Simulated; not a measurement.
# C3H6BN: reading failed and doubtful runs

3 inputs were typed for C3H6BN. Each is run as it stands; the log then has to tell whether the result can be used.

Method: the settings change from run to run; program: unnamed code, Gaussian basis.

### 1 The geometry

The geometry comes from an earlier relaxation with PBE0-D4 in a triple-zeta def2 set; it is a stationary point, not always the lowest conformer.

SMILES `BN=C1CC1`, 11 atoms, charge 0, spin multiplicity 1.

Atoms are counted from 1 here; the program's logs count them from 0.

Bond lengths: B1–N2 1.355 Å, B1–H6 1.198 Å, B1–H7 1.198 Å, N2–C3 1.228 Å, C3–C4 1.460 Å, C3–C5 1.460 Å, C4–C5 1.541 Å, C4–H8 1.085 Å, C4–H9 1.085 Å, C5–H10 1.085 Å, C5–H11 1.085 Å. Angles: N2–B1–H6 118.8°, N2–B1–H7 118.8°, H6–B1–H7 122.4°, B1–N2–C3 180.0°, N2–C3–C4 148.1°, N2–C3–C5 148.1°, C4–C3–C5 63.7°, C3–C4–C5 58.1°, C3–C4–H8 118.4°, C3–C4–H9 118.4°, C5–C4–H8 117.8°, C5–C4–H9 117.8°, H8–C4–H9 114.8°, C3–C5–C4 58.1°, C3–C5–H10 118.4°, C3–C5–H11 118.4°, C4–C5–H10 117.8°, C4–C5–H11 117.8° and more.

Coordinates:

```mol
C3H6BN
  3D, bonds by distance, orders not assigned

 11 11  0  0  0  0  0  0  0  0999 V2000
   -1.0087    1.8592   -1.2112 B   0  0
   -0.4465    0.8260   -0.5385 N   0  0
    0.0634   -0.1105    0.0709 C   0  0
    0.0296   -1.0037    1.2247 C   0  0
    1.1258   -1.1084    0.1468 C   0  0
   -1.8429    1.6242   -2.0379 H   0  0
   -0.6527    2.9746   -0.9588 H   0  0
   -0.7273   -1.7806    1.2538 H   0  0
    0.3101   -0.6050    2.1941 H   0  0
    2.1258   -0.7786    0.4086 H   0  0
    1.0887   -1.9542   -0.5320 H   0  0
  1  2  8  0
  2  3  8  0
  3  4  8  0
  4  5  8  0
  1  6  8  0
  1  7  8  0
  4  8  8  0
  4  9  8  0
  5 10  8  0
  5 11  8  0
  3  5  8  0
M  END
```

### 2 Input 1

in.yaml reads:

```yaml
crystal:
  periodic: [false, false, false]
  atoms:
    - {symbol: B, position_ang: [-1.030502, 1.860274, -1.230808]}
    - {symbol: N, position_ang: [-0.404250, 0.821076, -0.513497]}
    - {symbol: C, position_ang: [0.062747, -0.052395, 0.049623]}
    - {symbol: C, position_ang: [0.032342, -0.990725, 1.238281]}
    - {symbol: C, position_ang: [1.115777, -1.107601, 0.192522]}
    - {symbol: H, position_ang: [-1.816616, 1.624757, -2.016056]}
    - {symbol: H, position_ang: [-0.599493, 2.970490, -0.907450]}
    - {symbol: H, position_ang: [-0.675522, -1.787816, 1.280643]}
    - {symbol: H, position_ang: [0.383821, -0.642536, 2.211630]}
    - {symbol: H, position_ang: [2.149565, -0.789581, 0.392788]}
    - {symbol: H, position_ang: [1.066994, -2.008753, -0.544300]}
basis:
  gaussian: {orbitals: 6-31G}
magnetization: {spin_polarized: true, initial_magnetization: 3}
hamiltonian: {xc: {name: wPBEh}, pseudopotentials: {relativity: scalar}}
accuracy: high
output: {forces: true}
```

Command:

```sh
$ dft run in.yaml --threads 2 --pin off --events-out ev --progress --plain --max-ram 4352MiB
```

Standard output:

```text
Error: a molecule whose nuclei and cores have a total charge of 36 cannot have a net charge of 0 together with 3 unpaired electrons
```

Wall time 0.05 s (2 threads of Intel Xeon Platinum 8259CL at 2.50GHz, shared host).

What is wrong: Refused before any calculation. The number of unpaired electrons doesn't fit the electron count. Its coordinates are also moved off the relaxed structure. Cure: make charge and initial_magnetization agree: an even electron count takes an even number of unpaired electrons.

### 3 Input 2

in.yaml reads:

```yaml
crystal:
  periodic: [false, false, false]
  atoms:
    - {symbol: B, position_ang: [-0.605229, 1.301431, -0.847863]}
    - {symbol: N, position_ang: [-0.312548, 0.495576, -0.376950]}
    - {symbol: C, position_ang: [0.038036, -0.066302, 0.042511]}
    - {symbol: C, position_ang: [0.017767, -0.702555, 0.734837]}
    - {symbol: C, position_ang: [0.788051, -0.665058, 0.102731]}
    - {symbol: H, position_ang: [-1.290052, 1.136931, -1.222752]}
    - {symbol: H, position_ang: [-0.456884, 2.082194, -0.671143]}
    - {symbol: H, position_ang: [-0.436383, -1.246393, 0.877691]}
    - {symbol: H, position_ang: [0.186047, -0.423485, 1.316484]}
    - {symbol: H, position_ang: [1.275476, -0.545028, 0.245168]}
    - {symbol: H, position_ang: [0.762072, -1.367913, -0.319205]}
basis:
  gaussian: {orbitals: aug-cc-pVTZ}
hamiltonian: {xc: {name: RPBE}, dispersion: d3bj}
```

Launched as before.

Standard output:

```text
Functional definition: RPBE
  name "RPBE"
  cite "Hammer, Hansen & Nørskov, Phys. Rev. B 59, 7413 (1999) doi:10.1103/PhysRevB.59.7413"
  cite "Perdew, Burke & Ernzerhof, Phys. Rev. Lett. 77, 3865 (1996) doi:10.1103/PhysRevLett.77.3865"
  parameter kappa = 0.804
  parameter beta = 0.06672455060314922
  exchange = rpbe_x(kappa = kappa, mu = beta*pi^2/3)
  correlation = pbe_c(beta = beta)
1415 factors; their error is unknown
mean field evaluation 1: about -5196.9900 eV, gradient 2.1e2 eV
mean field evaluation 2: about -4420.2391 eV, gradient 4.9e2 eV
mean field evaluation 4: about -5262.1358 eV, gradient 3.8e1 eV
mean field evaluation 8: about -5264.8065 eV, gradient 1.4e-1 eV
mean field evaluation 16: about -5264.7682 eV, gradient 1.3e-4 eV
mean field -5264.76820250 eV, -193.4766628539 hartree, gradient 6.4e-5 eV, S^2 0.000000; 0 other end points of the search recorded, 0 dependent functions left out
reference -5264.76828555 eV, -193.4766659060 hartree; 18, 18 occupied and 350, 350 virtual orbitals, 1415 factors
Total energy: -5266.06972486 eV, -193.5244929184 hartree
```

Run time: 8.5 s. Hardware: 2 threads of Intel Xeon Platinum 8259CL at 2.50GHz, shared host.

What is wrong: The run converged, but a converged run isn't a right one. The geometry is squeezed well below its size. The shortest distance is 0.52 Å (C5–H10), against 1.09 Å in the relaxed molecule. Its energy is no property of the relaxed molecule. To mend it, use the relaxed coordinates.

### 4 Input 3

in.yaml reads:

```yaml
crystal:
  periodic: [false, false, false]
  atoms:
    - {symbol: B, position_ang: [-1.973288, 3.849029, -2.844831]}
    - {symbol: N, position_ang: [-1.092311, 1.922815, -0.968263]}
    - {symbol: C, position_ang: [0.423447, -0.258146, 0.300314]}
    - {symbol: C, position_ang: [-0.007656, -1.995150, 2.409282]}
    - {symbol: C, position_ang: [2.610673, -2.617632, 0.416482]}
    - {symbol: H, position_ang: [-3.969251, 3.612864, -4.431834]}
    - {symbol: H, position_ang: [-1.346060, 6.904127, -2.013889]}
    - {symbol: H, position_ang: [-1.486706, -3.964576, 3.026355]}
    - {symbol: H, position_ang: [0.306017, -1.174931, 4.733097]}
    - {symbol: H, position_ang: [4.614770, -1.969879, 1.016306]}
    - {symbol: H, position_ang: [2.110946, -4.582493, -1.334477]}
basis:
  gaussian: {orbitals: cc-pVTZ-DK}
hamiltonian: {xc: {name: BLYP}}
output: {forces: true}
```

Same command.

Standard output, cut to the lines that bear on the results:

```text
Functional definition: BLYP
  name "BLYP"
  cite "Becke, Phys. Rev. A 38, 3098 (1988) doi:10.1103/PhysRevA.38.3098"
  cite "Lee, Yang & Parr, Phys. Rev. B 37, 785 (1988) doi:10.1103/PhysRevB.37.785"
[...]
1246 factors; their error is unknown
[...]
mean field -5328.46897706 eV, -195.8176231409 hartree, gradient 2.8e-6 eV, S^2 0.000000; 10 other end points of the search recorded, 0 dependent functions left out
[...]
reference -5328.46963242 eV, -195.8176472249 hartree; 18, 18 occupied and 216, 216 virtual orbitals, 1246 factors
Total energy: -5328.46963242 eV, -195.8176472249 hartree
Relativity: scalar
Atom 0 at    -1.973288     3.849029    -2.844831 Å, force    -0.535334    -0.511643     0.014044 eV/Å
Atom 1 at    -1.092311     1.922815    -0.968263 Å, force     0.292625    -0.123818     0.076405 eV/Å
Atom 2 at     0.423447    -0.258146     0.300314 Å, force    -0.602381    -0.169184     0.241366 eV/Å
Atom 3 at    -0.007656    -1.995150     2.409282 Å, force    -0.136487     0.149994     0.853159 eV/Å
Atom 4 at     2.610673    -2.617632     0.416482 Å, force     1.153972     0.289297     0.109665 eV/Å
Atom 5 at    -3.969251     3.612864    -4.431834 Å, force     1.045289     0.107731     0.831936 eV/Å
Atom 6 at    -1.346060     6.904127    -2.013889 Å, force    -0.083309    -0.534237    -0.121906 eV/Å
Atom 7 at    -1.486706    -3.964576     3.026355 Å, force     0.834303     1.179488    -0.421092 eV/Å
Atom 8 at     0.306017    -1.174931     4.733097 Å, force    -0.233881    -0.509404    -1.629498 eV/Å
Atom 9 at     4.614770    -1.969879     1.016306 Å, force    -2.110409    -0.779896    -0.734682 eV/Å
Atom 10 at     2.110946    -4.582493    -1.334477 Å, force     0.375612     0.901671     0.780605 eV/Å
Dipole moment:     0.157487    -0.008728    -0.135765 e Å
```

Run time: 27 s. Hardware: 2 threads of Intel Xeon Platinum 8259CL at 2.50GHz, shared host.

**Diagnosis.** It ended without an error, which proves nothing about the input. The geometry is stretched to more than twice its size. The shortest distance is 2.19 Å (C5–H10), against 1.09 Å in the relaxed molecule. Its coordinates are also moved off the relaxed structure. Its energy is no property of the relaxed molecule. Fix: use the relaxed coordinates.

### 5 Summary

| input | level | ended | cause | time |
| --- | --- | --- | --- | --- |
| 1 | wPBEh/6-31G | refused | the number of unpaired electrons doesn't fit the electron count | 0.05 s |
| 2 | RPBE/aug-cc-pVTZ | converged | the geometry is squeezed well below its size | 8.5 s |
| 3 | BLYP/cc-pVTZ-DK | converged | the geometry is stretched to more than twice its size | 27 s |

In words: 1 refused, 2 converged. A refusal costs next to no computing time. The dangerous case is the input that converges on a wrong geometry, charge, spin, basis or grid: often only a look at the input shows it.
